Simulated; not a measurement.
# EuZnAsF (P4/nmm): electronic structure

What is the electronic structure of EuZnAsF (P4/nmm) at the cell found before?

Method: DFT PBE, scalar-relativistic, plane waves, PAW.

## Step 1: The system as given

The structure is tetragonal, space group P4/nmm (No. 129). Conventional cell: a = 4.106 Å, b = 4.106 Å, c = 9.015 Å, α = 90.00°, β = 90.00°, γ = 90.00°. Eu (site symmetry 4mm) is surrounded by 4 F at 2.52 Å. Zn (site symmetry -4m2) is surrounded by 4 As at 2.59 Å and 4 Zn at 2.90 Å. As (site symmetry 4mm) has 4 Zn at 2.59 Å as nearest neighbours. F (site symmetry -4m2) is surrounded by 4 Eu at 2.52 Å.

Structure file:

```
Eu Zn As F
1.0
     4.10597    0.00000    0.00000
     0.00000    4.10597    0.00000
     0.00000    0.00000   18.03082
Eu Zn As F
4 4 4 4
Direct
  0.00000 0.50000 0.41912
  0.50000 0.00000 0.08088
  0.00000 0.50000 0.91912
  0.50000 0.00000 0.58088
  0.50000 0.50000 0.25000
  0.00000 0.00000 0.25000
  0.50000 0.50000 0.75000
  0.00000 0.00000 0.75000
  0.00000 0.50000 0.16255
  0.50000 0.00000 0.33745
  0.00000 0.50000 0.66255
  0.50000 0.00000 0.83745
  0.50000 0.50000 0.00000
  0.00000 0.00000 0.00000
  0.50000 0.50000 0.50000
  0.00000 0.00000 0.50000
```

The moments start at Eu 7.34, -7.34 μB.

## Step 2: Bands and density of states at the final cell

input.yaml reads:

```yaml
crystal:
  lattice:
    - [4.1059699589, 0.0, 0.0]
    - [0.0, 4.1059699589, 0.0]
    - [0.0, 0.0, 18.0308187359]
  atoms:
    - { symbol: Eu, position: [0.0, 0.5, 0.4191183543], spin: 7.34 }
    - { symbol: Eu, position: [0.5, 0.0, 0.0808816457], spin: 7.34 }
    - { symbol: Zn, position: [0.5, 0.5, 0.25] }
    - { symbol: Zn, position: [0.0, 0.0, 0.25] }
    - { symbol: As, position: [0.0, 0.5, 0.1625514258] }
    - { symbol: As, position: [0.5, 0.0, 0.3374485742] }
    - { symbol: F, position: [0.5, 0.5, 0.0] }
    - { symbol: F, position: [0.0, 0.0, 0.0] }
    - { symbol: Eu, position: [0.0, 0.5, 0.9191183543], spin: -7.34 }
    - { symbol: Eu, position: [0.5, 0.0, 0.5808816457], spin: -7.34 }
    - { symbol: Zn, position: [0.5, 0.5, 0.75] }
    - { symbol: Zn, position: [0.0, 0.0, 0.75] }
    - { symbol: As, position: [0.0, 0.5, 0.6625514258] }
    - { symbol: As, position: [0.5, 0.0, 0.8374485742] }
    - { symbol: F, position: [0.5, 0.5, 0.5] }
    - { symbol: F, position: [0.0, 0.0, 0.5] }
basis:
  ecutwfc: 420
  ecutrho_ratio: 4
kpoints:
  mp_grid: { grid: [8, 8, 2] }
  band_path:
    path:
      - [[0.0, 0.0, 0.0], [0.0, 0.5, 0.0], [0.5, 0.5, 0.0], [0.0, 0.0, 0.0], [0.0, 0.0, 1.0], [0.0, 0.5, 1.0], [0.5, 0.5, 1.0], [0.0, 0.0, 1.0]]
      - [[0.0, 0.5, 0.0], [0.0, 0.5, 1.0]]
      - [[0.5, 0.5, 0.0], [0.5, 0.5, 1.0]]
    npoints: 10
hamiltonian:
  xc: pbe
scf:
  occupations: { method: gaussian, width: 0.05 }
  lower_state_search: "off"
  n_extra_bands: 78
output:
  forces: true
  stress: true
  eigenvalues: true
  populations: true
  hubbard: { sites: [{ species: Eu, l: f }] }
  dos: { projected: true, de: 0.02, nscf_kmesh: { grid: [12, 12, 3] } }
  bader: false
magnetization:
  spin_polarized: true
checkpoint:
  read: start.run
  write: ck
  compress: false
  write_wavefunctions: false
  write_every: 100000
```

start.run is the folder with the converged state of an earlier run on this cell.

Started as:

```console
$ dft run input.yaml --threads 4 --pin off --max-ram 10240MiB --backend cpu --events-out ev --progress --plain --runs-dir out
```

Q: Predict the outcome of this session. Wanted: pressure; gap; states at the Fermi level; spin moments in spheres.

**Answer**, as computed:

| quantity | value |
| --- | --- |
| pressure | -0.01 GPa |
| gap | none (metal) |
| states at the Fermi level | about 26 (mean within 0.5 eV; 0.26 at the level itself) per eV per cell |
| spin moments in spheres | Eu 6.67, -6.67 μB |

In words: Only this one magnetic order is considered here. There is no gap at this level of theory; the largest share of the states at the Fermi level is Eu 4f (98 % of the projected weight). Measured lattice constant a of EuZnAsF: 4.0852 Å (1.5 K; powder; “Effect of antifluorite layer on the magnetic order in Eu-based 1111 compounds, EuTAsF (T = Zn, Mn, and Fe)”, 2022, arxiv:2212.10312). This calculation gives 4.106 Å (+0.5 %). The calculation is for 0 K without zero-point motion. A measured lattice constant c of EuZnAsF is 9.0462 Å (1.5 K; powder; “Effect of antifluorite layer on the magnetic order in Eu-based 1111 compounds, EuTAsF (T = Zn, Mn, and Fe)”, 2022, arxiv:2212.10312); the calculated 9.015 Å misses it by -0.3 %. No U or exact exchange acts on the open f shell of Eu, so the metal found here may be the functional's error. Spin–orbit coupling is left out, though the cell holds Eu; it splits the 4f levels.

**Sources of the measured values.**

From “Effect of antifluorite layer on the magnetic order in Eu-based 1111 compounds, EuTAsF (T = Zn, Mn, and Fe)”, 2022, arxiv:2212.10312, for a powder of EuZnAsF at 1.5 K: lattice constant a 4.0852 ± 0.0002 Å; lattice constant c 9.0462 ± 0.0003 Å.

Time and hardware: the run behind this (16 atoms in its input, 3 SCF iterations) needed 4.1 min (wall time) on 4 threads of Arm Neoverse V2, with a peak memory of 5.5 GiB. The host was shared, so the time is rough. The program was a development build.
